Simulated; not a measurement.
# SnO: shifting one sublattice

The task, for SnO: measure how stiffly every Sn atom is held.

Program: an electronic-structure code. Level of theory: DFT r2SCAN, scalar-relativistic, plane waves, PAW. These are calculated values, not measurements.

**1. The system as given**

The structure is orthorhombic, space group Pmn2_1 (No. 31). The conventional cell has a = 3.355 Å, b = 5.674 Å, c = 4.222 Å, α = 90.00°, β = 90.00°, γ = 90.00°. Around Sn (site symmetry m) lie 3 O at 2.15 to 2.16 Å. O (site symmetry m) has 3 Sn at 2.15 to 2.16 Å as nearest neighbours.

Structure file:

```
CELL_PARAMETERS angstrom
3.35500 0.00000 0.00000
0.00000 5.67410 0.00000
0.00000 0.00000 4.22197
ATOMIC_POSITIONS crystal
Sn 0.00000 0.23191 0.51314
Sn 0.50000 0.76809 0.01314
O 0.00000 0.89125 0.73686
O 0.50000 0.10875 0.23686
```

The structure comes from the Materials Project (structure only).

**2. A first look at the start**

The input, input.yaml:

```yaml
crystal:
  lattice:
    - [3.355005, 0.0, 0.0]
    - [0.0, 5.674104, 0.0]
    - [0.0, 0.0, 4.22197]
  atoms:
    - { symbol: Sn, position: [0.0, 0.231909, 0.513144] }
    - { symbol: Sn, position: [0.5, 0.768091, 0.013144] }
    - { symbol: O, position: [0.0, 0.89125, 0.736857] }
    - { symbol: O, position: [0.5, 0.10875, 0.236857] }
basis:
  ecutwfc: 350.0
kpoints:
  mp_grid: { grid: [6, 4, 4] }
hamiltonian:
  xc: r2scan
scf:
  occupations: { method: gaussian, width: 0.1 }
output:
  forces: true
  stress: true
  eigenvalues: true
```

Launch:

```
> dft run input.yaml --threads 1 --pin off --max-ram 2560MiB --backend cpu --events-out ev --progress --plain --runs-dir out
```

The log of the run (excerpt; [...] marks lines left out):

```text
[...]
SCF converged after 8 iterations
Free energy (F): -13214.164275 eV
[...]
E sigma→0 (E₀):  -13214.164275 eV
Fermi energy:    8.044153 eV
[...]
--- Forces (eV/Å), atoms counted from 1 ---
  atom   1  Sn     0.00000000    -0.61657460    -0.20140588
  atom   2  Sn     0.00000000     0.61657460    -0.20140588
  atom   3  O      0.00000000     0.19014834     0.20137707
  atom   4  O      0.00000000    -0.19014834     0.20137707
[...]
--- Stress (GPa, compression-positive) ---
       -3.988429       0.000000       0.000000
        0.000000      -2.508168       0.000000
        0.000000       0.000000      -2.631360
  P = ⅓ Tr σ = -3.0427 GPa (-30.427 kbar)
--- Band table (eV; the first three rows and the last of 36) ---
  k-point 0: bands = ["-14.9009", "-14.5019", "-14.3993", "-14.3812", "-14.3511", "-14.3084", "-14.2861", "-14.2839", "-14.2389", "-14.2349", "-12.7683", "-11.0270", "-0.5137", "1.1881", "2.7586", "3.1080", "3.4287", "4.3009", "4.8848", "7.0668", "10.1201", "10.6869", "13.4436", "13.4983"]
[...]
```

It took 15 s on 1 thread of AMD EPYC (Zen 3), shared host; peak memory 0.47 GiB.

No relaxation comes first: the listed cell is the starting point.

**3. Zero of the scan**

Changes to input.yaml since step 2:

```diff
@@ -13,3 +13,3 @@
 kpoints:
-  mp_grid: { grid: [6, 4, 4] }
+  mp_grid: { grid: [4, 4, 4] }
 hamiltonian:
@@ -17,3 +17,3 @@
 scf:
-  occupations: { method: gaussian, width: 0.1 }
+  occupations: { method: gaussian, width: 0.05 }
 output:
```

Launch:

```
> dft run input.yaml --threads 1 --pin off --max-ram 2560MiB --backend cpu --events-out ev --progress --plain --runs-dir out
```

The log of the run:

```text
Warning: basis.ecutwfc = 350 eV is below the records' recommended 500 eV, and the density's cutoff is lower with it unless basis.ecutrho_ratio is high enough to keep the records' density cutoff: compare with a run at a higher cutoff
Warning: RAYON_NUM_THREADS=1 ignored (pool sized by the plan → 1); use --threads N
Engine: dft, x86_64-unknown-linux-gnu
Pseudopotentials: kind: paw
Pseudopotential: Sn, paw, valence charge 14, recommended cutoff 500 eV (meta_gga), Sn.paw
Pseudopotential: O, paw, valence charge 6, recommended cutoff 500 eV (meta_gga), O.paw
Functional definition: r2SCAN
  parameter k0 = 0.174
  parameter k1 = 0.065
  parameter a1 = 4.9479
  exchange = r2scan_x(k0 = k0, k1 = k1, a1 = a1)
  correlation = r2scan_c
Crystal: 4 atoms, lattice volume = 80.372 Å³
Basis set: ecut = 350 eV, 1191 PW (Γ), exchange–correlation on 96×144×108 points (64 copies of the dense FFT grid, shifted against one another)
Bands: 24, of which v1, the nominal top of the filled ones, is band 20 counted from 1 (19 counted from 0)
Symmetry: 4 space group operations
Space group: Pmn21 (ITA 31), of the structure as read, at distance tolerance 4.3e-5 Å
k-points: 27 of 64 (time reversal used)
Non-local potential: Sn, projectors of the file, l = 0: 2, l = 1: 2, l = 2: 2, l = 3: 2
Non-local potential: O, projectors of the file, l = 0: 2, l = 1: 2, l = 2: 1
PAW form: soft (Blöchl's): semilocal exchange-correlation on the pseudo side does not see the compensation charge
PAW frozen core: Sn, regenerated for the run's functional (the file was generated under x = pbe(κ = 0.804, μ = 0.2195149727645171), c = pbe(β = 0.06672455060314922))
PAW frozen core: O, regenerated for the run's functional (the file was generated under x = pbe(κ = 0.804, μ = 0.2195149727645171), c = pbe(β = 0.06672455060314922))
PAW one-centre angular grid: Sn, 590 points (default); XC on 249 of its mesh's 2787 points in the sphere
PAW one-centre angular grid: O, 302 points (default); XC on 160 Gauss nodes
Initial density: superposition of atomic densities (neutral atoms: chi_scale 0, normalization atom), corrected by the library's trained network
Initial wavefunctions: pseudopotential atomic-orbital guess
Functional: x = r2scan, c = r2scan; τ floored in thin density (d = 2e-4 eV/Å³)
SCF iter   1: F=—  HF=-13214.108552 eV  |F-HF|=—  |Δ(HF+E_count)|=         —  Δρ=8.32e-3  dr2=3.61e-2  dr2_τ=1.01e-1  ethr=1.77e-3  ⟨swp⟩=6.1  Hψ=2970  notcnv=0
preconditioner: auto → Resta (q_TF=auto, 2.429 Å⁻¹)  ε∞=3.0  [insulator: Δε(μ)=2.026 eV  Ē_g=18.581 eV  σ=0.050 eV  W_gap=1.00  n_scr=20 (ndim 8)  ℏωp=26.2 eV  f_vac=0.008  D(μ)=0.00/eV (n_scr^D=0)  ε∞_Penn≈3.0]
SCF iter   2: F=—  HF=-13214.169091 eV  |F-HF|=—  |Δ(HF+E_count)|=   6.05e-2  Δρ=4.97e-3  dr2=1.21e-2  dr2_τ=8.53e-4  ethr=9.03e-5  ⟨swp⟩=2.0  Hψ=1242  notcnv=0
SCF iter   3: F=—  HF=-13214.168712 eV  |F-HF|=—  |Δ(HF+E_count)|=   3.79e-4  Δρ=1.25e-3  dr2=1.24e-3  dr2_τ=6.89e-5  ethr=3.03e-5  ⟨swp⟩=2.6  Hψ=1070  notcnv=0
SCF iter   4: F=—  HF=-13214.168662 eV  |F-HF|=—  |Δ(HF+E_count)|=   5.00e-5  Δρ=8.57e-4  dr2=5.15e-4  dr2_τ=7.97e-5  ethr=3.09e-6  ⟨swp⟩=2.0  Hψ=918  notcnv=0
SCF iter   5: F=—  HF=-13214.168576 eV  |F-HF|=—  |Δ(HF+E_count)|=   8.67e-5  Δρ=3.28e-4  dr2=7.87e-5  dr2_τ=2.18e-6  ethr=1.29e-6  ⟨swp⟩=2.1  Hψ=780  notcnv=0
SCF iter   6: F=—  HF=-13214.168567 eV  |F-HF|=—  |Δ(HF+E_count)|=   8.88e-6  Δρ=9.90e-5  dr2=7.05e-6  dr2_τ=1.99e-7  ethr=1.97e-7  ⟨swp⟩=2.0  Hψ=830  notcnv=0
SCF iter   7: F=—  HF=-13214.168566 eV  |F-HF|=—  |Δ(HF+E_count)|=   6.87e-7  Δρ=1.58e-5  dr2=1.61e-7  dr2_τ=6.23e-9  ethr=1.76e-8  ⟨swp⟩=2.0  Hψ=851  notcnv=0
SCF iter   8: F=-13214.168566 eV  HF=-13214.168566 eV  |F-HF|=8.94e-9  |Δ(HF+E_count)|=   2.83e-8  Δρ=4.03e-6  dr2=1.52e-8  dr2_τ=8.32e-10  ethr=2.50e-10  ⟨swp⟩=6.0  Hψ=2746  notcnv=0
SCF 1 converged in 8 iterations: F = -13214.168566 eV  dr2 = 1.52e-8
SCF converged after 8 iterations
Free energy (F): -13214.168566 eV
Harris-Foulkes:  -13214.168566 eV  (|F-HF|=8.94e-9)
Internal energy: -13214.168566 eV  (E = F + TS)
E sigma→0 (E₀):  -13214.168566 eV
Fermi energy:    8.079854 eV
--- Per-component energies (eV) ---
  E_band       = -283.644022
  E_kinetic    = 723.608125
  E_local      = -3021.933811  (includes V_loc(G=0)·N_el)
  E_nonlocal   = 27.999896
  E_hartree    = 1589.164796
  E_xc         = -895.818205
  E_vxc        = -419.447645  (∫ρ·V_xc dr)
  E_paw        = -8636.970465  (= ΣΔE_a)
  E_vpaw       = -799.063025  (= ΣTr[D̂ρ^β])
  E_aug_tail   = 0.006514  (compensation charges beyond the density's cutoff)
  E_vtau       = 26.855416  (kinetic-family band-sum trace: ∫τ·v_τ [+ j·A + Jᵃ·Aᵃ] dr)
  E_ewald      = -3001.632174
  E_core_change = 1.406758  (= ΣΔE_core)
  E_smearing   = -0.000000  (= −TS)
  E_closure    = 0.000000  (closes the sum)
  Σ components = -13214.168566   (vs F -13214.168566, Δ=0.00e0)
--- Forces (eV/Å), atoms counted from 1 ---
  atom   1  Sn     0.00000000    -0.60817151    -0.19783502
  atom   2  Sn     0.00000000     0.60817151    -0.19783502
  atom   3  O      0.00000000     0.18906264     0.19780421
  atom   4  O     -0.00000000    -0.18906264     0.19780421
  max |Σ_I F_I| component: 6.16e-5 eV/Å
--- Stress (GPa, compression-positive) ---
       -4.003001       0.000000       0.000000
        0.000000      -2.636559       0.000000
        0.000000       0.000000      -2.718707
  P = ⅓ Tr σ = -3.1194 GPa (-31.194 kbar)
--- Band table (eV; the first three rows and the last of 27) ---
  k-point 0: bands = ["-14.9045", "-14.5062", "-14.4042", "-14.3858", "-14.3558", "-14.3133", "-14.2910", "-14.2882", "-14.2438", "-14.2393", "-12.7680", "-11.0272", "-0.5148", "1.1868", "2.7585", "3.1082", "3.4290", "4.3012", "4.8854", "7.0666", "10.1190", "10.6858", "13.4426", "13.4977"]
  k-point 1: bands = ["-14.8627", "-14.5807", "-14.3936", "-14.3843", "-14.3638", "-14.3458", "-14.2835", "-14.2793", "-14.2519", "-14.2455", "-12.4787", "-11.2638", "-0.4076", "0.8948", "2.7570", "3.2988", "3.7103", "4.1467", "5.2379", "6.1706", "10.0017", "10.8232", "12.1906", "13.5572"]
  k-point 2: bands = ["-14.7417", "-14.7417", "-14.3770", "-14.3770", "-14.3731", "-14.3731", "-14.2666", "-14.2666", "-14.2612", "-14.2612", "-11.8505", "-11.8505", "0.0898", "0.0898", "3.5740", "3.5740", "3.7379", "3.7379", "5.3231", "5.3231", "10.1560", "10.1560", "12.7894", "12.7894"]
  k-point 26: bands = ["-14.8781", "-14.8781", "-14.3893", "-14.3893", "-14.3173", "-14.3173", "-14.3032", "-14.3032", "-14.2205", "-14.2205", "-11.2682", "-11.2682", "-0.2434", "-0.2434", "2.7483", "2.7483", "3.5426", "3.5426", "6.6039", "6.6039", "9.7855", "9.7855", "11.6626", "11.6626"]
```

Wall time 13 s (1 thread of AMD EPYC (Zen 3), shared host); peak memory 0.45 GiB.

Reference values: F = -13214.1686 eV; pressure -3.12 GPa; largest force 0.640 eV/Å; gap on the mesh 2.03 eV.

**4. Next: shifting one sublattice**

Every Sn atom is moved by x along the Cartesian unit vector (0.707, 0.707, 0.000); the cell and all other atoms stay fixed. Forces below are components along that vector, summed over the moved atoms.

**5. x = -0.100 Å**

Changes to input.yaml since step 3:

```diff
@@ -6,4 +6,4 @@
   atoms:
-    - { symbol: Sn, position: [0.0, 0.231909, 0.513144] }
-    - { symbol: Sn, position: [0.5, 0.768091, 0.013144] }
+    - { symbol: Sn, position: [-0.0210761767, 0.219447001, 0.513144] }
+    - { symbol: Sn, position: [0.4789238233, 0.755629001, 0.013144] }
     - { symbol: O, position: [0.0, 0.89125, 0.736857] }
```

Launch:

```
> dft run input.yaml --threads 1 --pin off --max-ram 2560MiB --backend cpu --events-out ev --progress --plain --runs-dir out
```

The log of the run (excerpt; [...] marks lines left out):

```text
Warning: basis.ecutwfc = 350 eV is below the records' recommended 500 eV, and the density's cutoff is lower with it unless basis.ecutrho_ratio is high enough to keep the records' density cutoff: compare with a run at a higher cutoff
Warning: RAYON_NUM_THREADS=1 ignored (pool sized by the plan → 1); use --threads N
[...]
Pseudopotentials: kind: paw
Pseudopotential: Sn, paw, valence charge 14, recommended cutoff 500 eV (meta_gga), Sn.paw
Pseudopotential: O, paw, valence charge 6, recommended cutoff 500 eV (meta_gga), O.paw
Functional definition: r2SCAN
[...]
Crystal: 4 atoms, lattice volume = 80.372 Å³
Basis set: ecut = 350 eV, 1191 PW (Γ), exchange–correlation on 96×144×108 points (64 copies of the dense FFT grid, shifted against one another)
Bands: 24, of which v1, the nominal top of the filled ones, is band 20 counted from 1 (19 counted from 0)
Symmetry: 1 space group operations
Space group: P1 (ITA 1), of the structure as read, at distance tolerance 4.3e-5 Å
k-points: 36 of 64 (time reversal used)
[...]
SCF iter   1: F=—  HF=-13214.037960 eV  |F-HF|=—  |Δ(HF+E_count)|=         —  Δρ=8.35e-3  dr2=3.72e-2  dr2_τ=1.04e-1  ethr=1.77e-3  ⟨swp⟩=6.1  Hψ=3962  notcnv=0
[...]
SCF iter   8: F=-13214.097911 eV  HF=-13214.097911 eV  |F-HF|=1.84e-9  |Δ(HF+E_count)|=   6.86e-8  Δρ=7.11e-6  dr2=4.24e-8  dr2_τ=2.85e-9  ethr=2.50e-10  ⟨swp⟩=6.3  Hψ=3744  notcnv=0
[...]
SCF converged after 8 iterations
Free energy (F): -13214.097911 eV
[...]
E sigma→0 (E₀):  -13214.097911 eV
Fermi energy:    8.000136 eV
[...]
--- Forces (eV/Å), atoms counted from 1 ---
  atom   1  Sn     0.43997981     0.15611989    -0.08036403
  atom   2  Sn     0.29611343     1.11556904    -0.24797852
  atom   3  O     -0.28662379    -0.47913309     0.42072275
  atom   4  O     -0.44947494    -0.79254053    -0.09241112
[...]
--- Stress (GPa, compression-positive) ---
       -3.507439       0.061446       1.249505
        0.061445      -2.239021      -0.413495
        1.249505      -0.413495      -2.283460
  P = ⅓ Tr σ = -2.6766 GPa (-26.766 kbar)
--- Band table (eV; the first three rows and the last of 36) ---
[... band rows left out ...]
[...]
```

It took 16 s on 1 thread of AMD EPYC (Zen 3), shared host; peak memory 0.47 GiB.

**6. Point x = 0.075 Å**

Changes to input.yaml since step 5:

```diff
@@ -6,4 +6,4 @@
   atoms:
-    - { symbol: Sn, position: [-0.0210761767, 0.219447001, 0.513144] }
-    - { symbol: Sn, position: [0.4789238233, 0.755629001, 0.013144] }
+    - { symbol: Sn, position: [0.0158071325, 0.2412554992, 0.513144] }
+    - { symbol: Sn, position: [0.5158071325, 0.7774374992, 0.013144] }
     - { symbol: O, position: [0.0, 0.89125, 0.736857] }
```

Launch:

```
> dft run input.yaml --threads 1 --pin off --max-ram 2560MiB --backend cpu --events-out ev --progress --plain --runs-dir out
```

The log of the run (excerpt; [...] marks lines left out):

```text
Warning: basis.ecutwfc = 350 eV is below the records' recommended 500 eV, and the density's cutoff is lower with it unless basis.ecutrho_ratio is high enough to keep the records' density cutoff: compare with a run at a higher cutoff
Warning: RAYON_NUM_THREADS=1 ignored (pool sized by the plan → 1); use --threads N
[...]
Pseudopotentials: kind: paw
Pseudopotential: Sn, paw, valence charge 14, recommended cutoff 500 eV (meta_gga), Sn.paw
Pseudopotential: O, paw, valence charge 6, recommended cutoff 500 eV (meta_gga), O.paw
Functional definition: r2SCAN
[...]
Crystal: 4 atoms, lattice volume = 80.372 Å³
Basis set: ecut = 350 eV, 1191 PW (Γ), exchange–correlation on 96×144×108 points (64 copies of the dense FFT grid, shifted against one another)
Bands: 24, of which v1, the nominal top of the filled ones, is band 20 counted from 1 (19 counted from 0)
Symmetry: 1 space group operations
Space group: P1 (ITA 1), of the structure as read, at distance tolerance 4.3e-5 Å
k-points: 36 of 64 (time reversal used)
[...]
SCF iter   1: F=—  HF=-13214.068910 eV  |F-HF|=—  |Δ(HF+E_count)|=         —  Δρ=8.34e-3  dr2=3.67e-2  dr2_τ=1.02e-1  ethr=1.77e-3  ⟨swp⟩=6.1  Hψ=3971  notcnv=0
[...]
SCF iter   8: F=-13214.128904 eV  HF=-13214.128904 eV  |F-HF|=2.30e-9  |Δ(HF+E_count)|=   5.94e-8  Δρ=7.13e-6  dr2=4.51e-8  dr2_τ=2.70e-9  ethr=2.50e-10  ⟨swp⟩=6.4  Hψ=3812  notcnv=0
[...]
SCF converged after 8 iterations
Free energy (F): -13214.128904 eV
[...]
E sigma→0 (E₀):  -13214.128904 eV
Fermi energy:    8.020281 eV
[...]
--- Forces (eV/Å), atoms counted from 1 ---
  atom   1  Sn    -0.23368464    -1.01150655    -0.23994331
  atom   2  Sn    -0.31454598     0.05998084    -0.11813111
  atom   3  O      0.31973922     0.64660474    -0.00934667
  atom   4  O      0.22849681     0.30491274     0.36738558
[...]
--- Stress (GPa, compression-positive) ---
       -3.723918       0.035250      -0.920132
        0.035249      -2.412081       0.306799
       -0.920132       0.306798      -2.474512
  P = ⅓ Tr σ = -2.8702 GPa (-28.702 kbar)
--- Band table (eV; the first three rows and the last of 36) ---
[... band rows left out ...]
[...]
```

It took 15 s on 1 thread of AMD EPYC (Zen 3), shared host; peak memory 0.46 GiB.

**7. At x = -0.050 Å**

Changes to input.yaml since step 6:

```diff
@@ -6,4 +6,4 @@
   atoms:
-    - { symbol: Sn, position: [0.0158071325, 0.2412554992, 0.513144] }
-    - { symbol: Sn, position: [0.5158071325, 0.7774374992, 0.013144] }
+    - { symbol: Sn, position: [-0.0105380883, 0.2256780005, 0.513144] }
+    - { symbol: Sn, position: [0.4894619117, 0.7618600005, 0.013144] }
     - { symbol: O, position: [0.0, 0.89125, 0.736857] }
```

Launch:

```
> dft run input.yaml --threads 1 --pin off --max-ram 2560MiB --backend cpu --events-out ev --progress --plain --runs-dir out
```

The log of the run (excerpt; [...] marks lines left out):

```text
Warning: basis.ecutwfc = 350 eV is below the records' recommended 500 eV, and the density's cutoff is lower with it unless basis.ecutrho_ratio is high enough to keep the records' density cutoff: compare with a run at a higher cutoff
Warning: RAYON_NUM_THREADS=1 ignored (pool sized by the plan → 1); use --threads N
[...]
Pseudopotentials: kind: paw
Pseudopotential: Sn, paw, valence charge 14, recommended cutoff 500 eV (meta_gga), Sn.paw
Pseudopotential: O, paw, valence charge 6, recommended cutoff 500 eV (meta_gga), O.paw
Functional definition: r2SCAN
[...]
Crystal: 4 atoms, lattice volume = 80.372 Å³
Basis set: ecut = 350 eV, 1191 PW (Γ), exchange–correlation on 96×144×108 points (64 copies of the dense FFT grid, shifted against one another)
Bands: 24, of which v1, the nominal top of the filled ones, is band 20 counted from 1 (19 counted from 0)
Symmetry: 1 space group operations
Space group: P1 (ITA 1), of the structure as read, at distance tolerance 4.3e-5 Å
k-points: 36 of 64 (time reversal used)
[...]
SCF iter   1: F=—  HF=-13214.090944 eV  |F-HF|=—  |Δ(HF+E_count)|=         —  Δρ=8.33e-3  dr2=3.64e-2  dr2_τ=1.02e-1  ethr=1.77e-3  ⟨swp⟩=6.1  Hψ=3954  notcnv=0
[...]
SCF iter   8: F=-13214.150965 eV  HF=-13214.150965 eV  |F-HF|=6.58e-10  |Δ(HF+E_count)|=   3.44e-8  Δρ=6.58e-6  dr2=4.10e-8  dr2_τ=2.23e-9  ethr=2.50e-10  ⟨swp⟩=6.6  Hψ=3868  notcnv=0
[...]
SCF converged after 8 iterations
Free energy (F): -13214.150965 eV
[...]
E sigma→0 (E₀):  -13214.150965 eV
Fermi energy:    8.040432 eV
[...]
--- Forces (eV/Å), atoms counted from 1 ---
  atom   1  Sn     0.19978006    -0.25929756    -0.14985616
  atom   2  Sn     0.16386170     0.89255088    -0.22920246
  atom   3  O     -0.16160473    -0.13565151     0.31314586
  atom   4  O     -0.20204112    -0.49759543     0.06587320
[...]
--- Stress (GPa, compression-positive) ---
       -3.878914       0.015888       0.605280
        0.015887      -2.536570      -0.202916
        0.605281      -0.202914      -2.610394
  P = ⅓ Tr σ = -3.0086 GPa (-30.086 kbar)
--- Band table (eV; the first three rows and the last of 36) ---
[... band rows left out ...]
[...]
```

It took 16 s on 1 thread of AMD EPYC (Zen 3), shared host; peak memory 0.47 GiB.

**8. x = 0.025 Å**

Changes to input.yaml since step 7:

```diff
@@ -6,4 +6,4 @@
   atoms:
-    - { symbol: Sn, position: [-0.0105380883, 0.2256780005, 0.513144] }
-    - { symbol: Sn, position: [0.4894619117, 0.7618600005, 0.013144] }
+    - { symbol: Sn, position: [0.0052690442, 0.2350244997, 0.513144] }
+    - { symbol: Sn, position: [0.5052690442, 0.7712064997, 0.013144] }
     - { symbol: O, position: [0.0, 0.89125, 0.736857] }
```

Launch:

```
> dft run input.yaml --threads 1 --pin off --max-ram 2560MiB --backend cpu --events-out ev --progress --plain --runs-dir out
```

The log of the run (excerpt; [...] marks lines left out):

```text
[...]
SCF converged after 8 iterations
Free energy (F): -13214.164170 eV
[...]
E sigma→0 (E₀):  -13214.164170 eV
Fermi energy:    8.060458 eV
[...]
--- Forces (eV/Å), atoms counted from 1 ---
  atom   1  Sn    -0.08614283    -0.75824363    -0.21533627
  atom   2  Sn    -0.09512049     0.44195738    -0.17621207
  atom   3  O      0.09567875     0.34520000     0.13451544
  atom   4  O      0.08558633    -0.02891906     0.25699204
[...]
--- Stress (GPa, compression-positive) ---
       -3.972056       0.004007      -0.300186
        0.004006      -2.611635       0.100995
       -0.300186       0.100994      -2.691688
  P = ⅓ Tr σ = -3.0918 GPa (-30.918 kbar)
--- Band table (eV; the first three rows and the last of 36) ---
  k-point 0: bands = ["-14.9067", "-14.5120", "-14.4106", "-14.4054", "-14.3332", "-14.3159", "-14.3098", "-14.3018", "-14.2263", "-14.2171", "-12.7675", "-11.0258", "-0.5167", "1.1877", "2.7583", "3.1086", "3.4288", "4.3013", "4.8852", "7.0672", "10.1162", "10.6866", "13.4301", "13.5082"]
[...]
```

It took 14 s on 1 thread of AMD EPYC (Zen 3), shared host; peak memory 0.47 GiB.

(Part 1 of 2 ends here.)
